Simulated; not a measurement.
# CH₃GaO: single points with varied inputs

Aim: run CH₃GaO under a spread of inputs, and see what each costs and gives.

Method: the settings change from run to run; program: unnamed code, Gaussian basis.

## (1) The geometry

The structure was relaxed beforehand with PBE0-D4 in a triple-zeta def2 set.

6 atoms, charge 0, spin multiplicity 1.

Atoms are counted from 1 here; the program's logs count them from 0.

Bond lengths: C1–O2 1.388 Å, C1–H4 1.097 Å, C1–H5 1.097 Å, C1–H6 1.097 Å, O2–Ga3 1.782 Å. Angles: O2–C1–H4 111.0°, O2–C1–H5 111.0°, O2–C1–H6 111.0°, H4–C1–H5 107.9°, H4–C1–H6 107.9°, H5–C1–H6 107.9°, C1–O2–Ga3 179.5°.

Coordinates:

```tsv
atom	x (Å)	y (Å)	z (Å)
C1	0.2008	0.1258	-0.5180
O2	-0.2735	-0.2063	0.7433
Ga3	-0.8915	-0.6441	2.3558
H4	-0.6163	0.4522	-1.1727
H5	0.6903	-0.7328	-0.9934
H6	0.9322	0.9410	-0.4611
```

## (2) B3LYP5/aug-pcseg-2

This run has unrestricted orbitals.

The input, in.yaml:

```yaml
crystal:
  periodic: [false, false, false]
  atoms:
    - {symbol: C, position_ang: [0.200776, 0.125826, -0.517997]}
    - {symbol: O, position_ang: [-0.273503, -0.206299, 0.743256]}
    - {symbol: Ga, position_ang: [-0.891484, -0.644060, 2.355802]}
    - {symbol: H, position_ang: [-0.616350, 0.452173, -1.172726]}
    - {symbol: H, position_ang: [0.690321, -0.732776, -0.993409]}
    - {symbol: H, position_ang: [0.932240, 0.941037, -0.461125]}
basis:
  gaussian: {orbitals: aug-pcseg-2}
magnetization: {spin_polarized: true, initial_magnetization: 0}
hamiltonian: {xc: {name: B3LYP5}}
output: {forces: true}
```

On the command line:

```sh
$ dft run in.yaml --threads 2 --pin off --events-out ev --progress --plain --max-ram 4352MiB
```

Output:

```text
Functional definition: B3LYP5
  name "B3LYP5"
  cite "Stephens, Devlin, Chabalowski & Frisch, J. Phys. Chem. 98, 11623 (1994) doi:10.1021/j100096a001"
  cite "Becke, Phys. Rev. A 38, 3098 (1988) doi:10.1103/PhysRevA.38.3098"
  cite "Lee, Yang & Parr, Phys. Rev. B 37, 785 (1988) doi:10.1103/PhysRevB.37.785"
  cite "Vosko, Wilk & Nusair, Can. J. Phys. 58, 1200 (1980) doi:10.1139/p80-159"
  parameter a0 = 0.2
  parameter ax = 0.72
  parameter ac = 0.81
  exchange = (1 - a0 - ax)*slater_x + ax*b88_x + a0*exact_x
  correlation = (1 - ac)*vwn5_c + ac*lyp_c
1047 factors; their error is unknown
mean field evaluation 1: about -55500.4896 eV, gradient 5.0e1 eV
mean field evaluation 2: about -55380.6946 eV, gradient 1.4e2 eV
mean field evaluation 4: about -55509.8520 eV, gradient 1.2e1 eV
mean field evaluation 8: about -55510.3905 eV, gradient 1.7e-1 eV
mean field evaluation 16: about -55510.5265 eV, gradient 3.8e-5 eV
mean field -55510.52645701 eV, -2039.9742209088 hartree, gradient 4.0e-5 eV, S^2 0.000000; 0 other end points of the search recorded, 0 dependent functions left out
the calculation of the forces begins
reference -55510.52671620 eV, -2039.9742304339 hartree; 24, 24 occupied and 196, 196 virtual orbitals, 1047 factors
Total energy: -55510.52671620 eV, -2039.9742304339 hartree
Atom 0 at     0.200776     0.125826    -0.517997 Å, force     0.150746     0.105673    -0.400188 eV/Å
Atom 1 at    -0.273503    -0.206299     0.743256 Å, force    -0.016394    -0.010626     0.048875 eV/Å
Atom 2 at    -0.891484    -0.644060     2.355802 Å, force    -0.123939    -0.087740     0.323735 eV/Å
Atom 3 at    -0.616350     0.452173    -1.172726 Å, force     0.041330    -0.013323     0.023212 eV/Å
Atom 4 at     0.690321    -0.732776    -0.993409 Å, force    -0.020147     0.042440     0.014778 eV/Å
Atom 5 at     0.932240     0.941037    -0.461125 Å, force    -0.031596    -0.036425    -0.010411 eV/Å
Dipole moment:    -0.002650    -0.002864     0.000826 e Å
```

Wall time 12 s (2 threads of AMD EPYC 7R32, shared host); peak memory 0.72 GiB.

Largest force 0.441 eV/Å, dipole 0.02 D, ⟨S²⟩ 0.000.

## (3) revPBE/cc-pVTZ

Set apart from the defaults: atoms shaken by 0.15 Å, a point charge of 2.00 e beside it, D4 dispersion.

The input, in.yaml:

```yaml
crystal:
  periodic: [false, false, false]
  atoms:
    - {symbol: C, position_ang: [0.309359, 0.150599, -0.702336]}
    - {symbol: O, position_ang: [-0.438791, -0.202183, 0.595701]}
    - {symbol: Ga, position_ang: [-0.779686, -0.681536, 2.161182]}
    - {symbol: H, position_ang: [-0.807204, 0.646678, -0.999968]}
    - {symbol: H, position_ang: [0.715056, -0.540636, -1.048446]}
    - {symbol: H, position_ang: [1.027544, 1.216407, -0.438065]}
basis:
  gaussian: {orbitals: cc-pVTZ, point_charges: [{charge: 2.00, position_ang: [5.404, -0.166, 0.809]}]}
hamiltonian: {xc: {name: revPBE}, dispersion: d4}
output: {forces: true}
```

The command is unchanged.

Output:

```text
Functional definition: revPBE
  name "revPBE"
  cite "Zhang & Yang, Phys. Rev. Lett. 80, 890 (1998) doi:10.1103/PhysRevLett.80.890"
  cite "Perdew, Burke & Ernzerhof, Phys. Rev. Lett. 77, 3865 (1996) doi:10.1103/PhysRevLett.77.3865"
  parameter kappa = 1.245
  parameter beta = 0.06672455060314922
  exchange = pbe_x(kappa = kappa, mu = beta*pi^2/3)
  correlation = pbe_c(beta = beta)
874 factors; their error is unknown
mean field evaluation 1: about -55493.0948 eV, gradient 7.8e1 eV
mean field evaluation 2: about -55335.8345 eV, gradient 2.2e2 eV
mean field evaluation 4: about -55503.5655 eV, gradient 3.3e1 eV
mean field evaluation 8: about -55505.7321 eV, gradient 1.6e-1 eV
mean field evaluation 16: about -55505.7092 eV, gradient 8.4e-3 eV
mean field -55505.70920220 eV, -2039.7971900597 hartree, gradient 5.0e-5 eV, S^2 0.000000; 0 other end points of the search recorded, 0 dependent functions left out
the calculation of the forces begins
reference -55505.70924670 eV, -2039.7971916954 hartree; 24, 24 occupied and 121, 121 virtual orbitals, 874 factors
Total energy: -55506.02077614 eV, -2039.8086401911 hartree
Atom 0 at     0.309359     0.150599    -0.702336 Å, force   -10.352254    15.960033     8.476814 eV/Å
Atom 1 at    -0.438791    -0.202183     0.595701 Å, force     2.993756     0.661116    -4.267249 eV/Å
Atom 2 at    -0.779686    -0.681536     2.161182 Å, force    -0.995581    -1.244488     4.031923 eV/Å
Atom 3 at    -0.807204     0.646678    -0.999968 Å, force     3.588524    -1.242555    -1.337947 eV/Å
Atom 4 at     0.715056    -0.540636    -1.048446 Å, force     6.300837   -11.164720    -6.064027 eV/Å
Atom 5 at     1.027544     1.216407    -0.438065 Å, force    -1.458316    -2.987942    -0.851436 eV/Å
Dipole moment:    -0.228134    -0.008703    -0.145354 e Å
```

Run time: 1.5 s. Hardware: 2 threads of AMD EPYC 7R32, shared host.

Largest force 20.827 eV/Å, dipole 1.30 D.

## (4) BHLYP/aug-pcseg-2

Options: D3(BJ) dispersion.

The input, in.yaml:

```yaml
crystal:
  periodic: [false, false, false]
  atoms:
    - {symbol: C, position_ang: [0.200776, 0.125826, -0.517997]}
    - {symbol: O, position_ang: [-0.273503, -0.206299, 0.743256]}
    - {symbol: Ga, position_ang: [-0.891484, -0.644060, 2.355802]}
    - {symbol: H, position_ang: [-0.616350, 0.452173, -1.172726]}
    - {symbol: H, position_ang: [0.690321, -0.732776, -0.993409]}
    - {symbol: H, position_ang: [0.932240, 0.941037, -0.461125]}
basis:
  gaussian: {orbitals: aug-pcseg-2}
hamiltonian: {xc: {name: BHLYP}, dispersion: d3bj}
output: {forces: true}
```

The command is unchanged.

Output:

```text
Functional definition: BHLYP
  name "BHLYP"
  cite "Becke, J. Chem. Phys. 98, 1372 (1993) doi:10.1063/1.464304"
  cite "Becke, Phys. Rev. A 38, 3098 (1988) doi:10.1103/PhysRevA.38.3098"
  cite "Lee, Yang & Parr, Phys. Rev. B 37, 785 (1988) doi:10.1103/PhysRevB.37.785"
  parameter a = 0.5
  exchange = (1 - a)*b88_x + a*exact_x
  correlation = lyp_c
1120 factors; their error is unknown
mean field evaluation 1: about -55504.1583 eV, gradient 5.7e1 eV
mean field evaluation 2: about -55478.3959 eV, gradient 1.2e2 eV
mean field evaluation 4: about -55510.7611 eV, gradient 5.2e0 eV
mean field evaluation 8: about -55510.8168 eV, gradient 6.4e-2 eV
mean field evaluation 16: about -55511.2189 eV, gradient 5.0e-5 eV
mean field -55511.21887506 eV, -2039.9996668029 hartree, gradient 5.0e-5 eV, S^2 0.000000; 0 other end points of the search recorded, 0 dependent functions left out
the calculation of the forces begins
reference -55511.21904988 eV, -2039.9996732274 hartree; 24, 24 occupied and 196, 196 virtual orbitals, 1120 factors
Total energy: -55511.34516361 eV, -2040.0043078216 hartree
Atom 0 at     0.200776     0.125826    -0.517997 Å, force     0.065489     0.045852    -0.174180 eV/Å
Atom 1 at    -0.273503    -0.206299     0.743256 Å, force     0.028321     0.019678    -0.076266 eV/Å
Atom 2 at    -0.891484    -0.644060     2.355802 Å, force     0.056742     0.040054    -0.148932 eV/Å
Atom 3 at    -0.616350     0.452173    -1.172726 Å, force     0.257172    -0.110066     0.229027 eV/Å
Atom 4 at     0.690321    -0.732776    -0.993409 Å, force    -0.164739     0.272553     0.171129 eV/Å
Atom 5 at     0.932240     0.941037    -0.461125 Å, force    -0.242984    -0.268071    -0.000777 eV/Å
Dipole moment:    -0.008572    -0.007054     0.016316 e Å
```

Wall time 5.5 s (2 threads of AMD EPYC 7R32, shared host); peak memory 0.55 GiB.

Largest force 0.362 eV/Å, dipole 0.09 D.

## (5) PBE/def2-SVPD

This run has charge +1, multiplicity 2, D4 dispersion.

Changes to in.yaml since step 4:

```diff
@@ -10,4 +10,6 @@
 basis:
-  gaussian: {orbitals: aug-pcseg-2}
-hamiltonian: {xc: {name: BHLYP}, dispersion: d3bj}
+  gaussian: {orbitals: def2-SVPD}
+total_charge: 1
+magnetization: {spin_polarized: true, initial_magnetization: 1}
+hamiltonian: {xc: {name: PBE}, dispersion: d4}
 output: {forces: true}
```

The command is unchanged.

Output:

```text
Functional definition: PBE
  name "PBE"
  cite "Perdew, Burke & Ernzerhof, Phys. Rev. Lett. 77, 3865 (1996) doi:10.1103/PhysRevLett.77.3865"
  parent pbe
  parameter kappa = 0.804
  parameter beta = 0.06672455060314922
  exchange = pbe_x(kappa = kappa, mu = beta*pi^2/3)
  correlation = pbe_c(beta = beta)
961 factors; their error is unknown
mean field evaluation 1: about -55448.5873 eV, gradient 8.5e1 eV
mean field evaluation 2: about -55143.8844 eV, gradient 1.9e2 eV
mean field evaluation 4: about -55455.7042 eV, gradient 7.3e1 eV
mean field evaluation 8: about -55480.1471 eV, gradient 1.3e1 eV
mean field evaluation 16: about -55481.5344 eV, gradient 2.3e-1 eV
mean field evaluation 32: about -55481.5353 eV, gradient 1.3e-7 eV
mean field evaluation 64: about -55481.5161 eV, gradient 8.1e-2 eV
mean field evaluation 96: about -55481.5243 eV, gradient 4.7e-1 eV
mean field -55481.53553348 eV, -2038.9088241199 hartree, gradient 2.0e-7 eV, S^2 0.755012; 12 other end points of the search recorded, 0 dependent functions left out
the calculation of the forces begins
reference -55481.53557502 eV, -2038.9088256465 hartree; 24, 23 occupied and 81, 82 virtual orbitals, 961 factors
Total energy: -55481.61341157 eV, -2038.9116860868 hartree
Atom 0 at     0.200776     0.125826    -0.517997 Å, force    -0.532153    -0.475133    -0.002969 eV/Å
Atom 1 at    -0.273503    -0.206299     0.743256 Å, force     0.087521     1.817849    -0.542420 eV/Å
Atom 2 at    -0.891484    -0.644060     2.355802 Å, force    -0.210519    -0.821910     0.754804 eV/Å
Atom 3 at    -0.616350     0.452173    -1.172726 Å, force    -0.589637    -0.228542    -0.195998 eV/Å
Atom 4 at     0.690321    -0.732776    -0.993409 Å, force     0.497656    -0.470508    -0.472025 eV/Å
Atom 5 at     0.932240     0.941037    -0.461125 Å, force     0.747132     0.178243     0.458608 eV/Å
Dipole moment:     0.065974     0.099973    -0.162111 e Å
```

Wall time 18 s (2 threads of AMD EPYC 7R32, shared host).

Largest force 1.899 eV/Å, ⟨S²⟩ 0.755.

(Part 1 of 2 ends here.)
